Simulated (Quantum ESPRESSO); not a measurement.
HfSc in Quantum ESPRESSO: convergence with k mesh

Input of the first run (k mesh 1 × 1 × 1); the others differ in this setting and in those tied to it:

File pw.in:

```
&CONTROL
  calculation = 'scf'
  prefix = 'pwscf'
  outdir = './tmp'
  pseudo_dir = './pseudo'
  tprnfor = .true.
  tstress = .true.
  disk_io = 'nowf'
/
&SYSTEM
  ibrav = 0
  nat = 2
  ntyp = 2
  ecutwfc = 78
  nbnd = 36
  occupations = 'smearing'
  smearing = 'fd'
  degauss = 0.00734986
  noncolin = .true.
  lspinorb = .true.
/
&ELECTRONS
  conv_thr = 4d-10
  electron_maxstep = 120
  mixing_beta = 0.5
/
ATOMIC_SPECIES
Hf   178.4900 Hf.upf
Sc    44.9559 Sc.upf
CELL_PARAMETERS angstrom
   3.2401204000    0.0000000000    0.0000000000
  -1.6200602000    2.8060265777    0.0000000000
   0.0000000000    0.0000000000    5.1041293100
ATOMIC_POSITIONS crystal
Hf     0.6366990000    0.3733720000    0.5027950000
Sc     0.3550250000    0.7054320000   -0.0097840000
K_POINTS automatic
1 1 1 0 0 0
```

Potentials or basis: PseudoDojo 0.4 FR PBE standard.

Command:

```bash
$ OMP_NUM_THREADS=1 pw.x -in pw.in > pw.out
```

The cell isn't the ideal one: atoms moved at random, drawn with an rms of 0.15 Å.

The cell comes from a database or a generator and needn't be the stable form of this composition.

Hardware: 1 thread of Arm Neoverse V2, on a shared host.

| k mesh | energy less the tightest run, at zero smearing (meV/atom) | pressure (GPa) | largest force (eV/Å) | SCF cycles | CPU time (s) | peak memory (GiB) |
| --- | --- | --- | --- | --- | --- | --- |
| 1 × 1 × 1 | -827.26 | 26.41 | 0.344 | 15 | 7.5 | 0.12 |
| 2 × 2 × 1 | -757.33 | -7.68 | 1.013 | 10 | 19 | 0.13 |
| 3 × 3 × 2 | 43.70 | -1.04 | 0.421 | 11 | 48 | 0.16 |
| 4 × 4 × 2 | 57.19 | 0.45 | 0.297 | 10 | 89 | 0.2 |
| 5 × 5 × 2 | 60.83 | 0.42 | 0.218 | 11 | 130 | 0.22 |
| 6 × 6 × 3 | 0.00 | -0.12 | 0.392 | 10 | 250 | 0.34 |

Not settled before the last step: the energy (to 1 meV/atom), the pressure (to 0.1 GPa), the largest force (to 0.005 eV/Å). Meshes of other sizes hit other points, so gaps and Fermi surfaces needn't settle smoothly. The tightest run that finished is the yardstick and may itself not be fully converged.

Caveat, for the tightest run too: the k mesh is coarse (spacing up to 0.41 Å⁻¹), so the values aren't converged.

The version of Quantum ESPRESSO was 7.5.
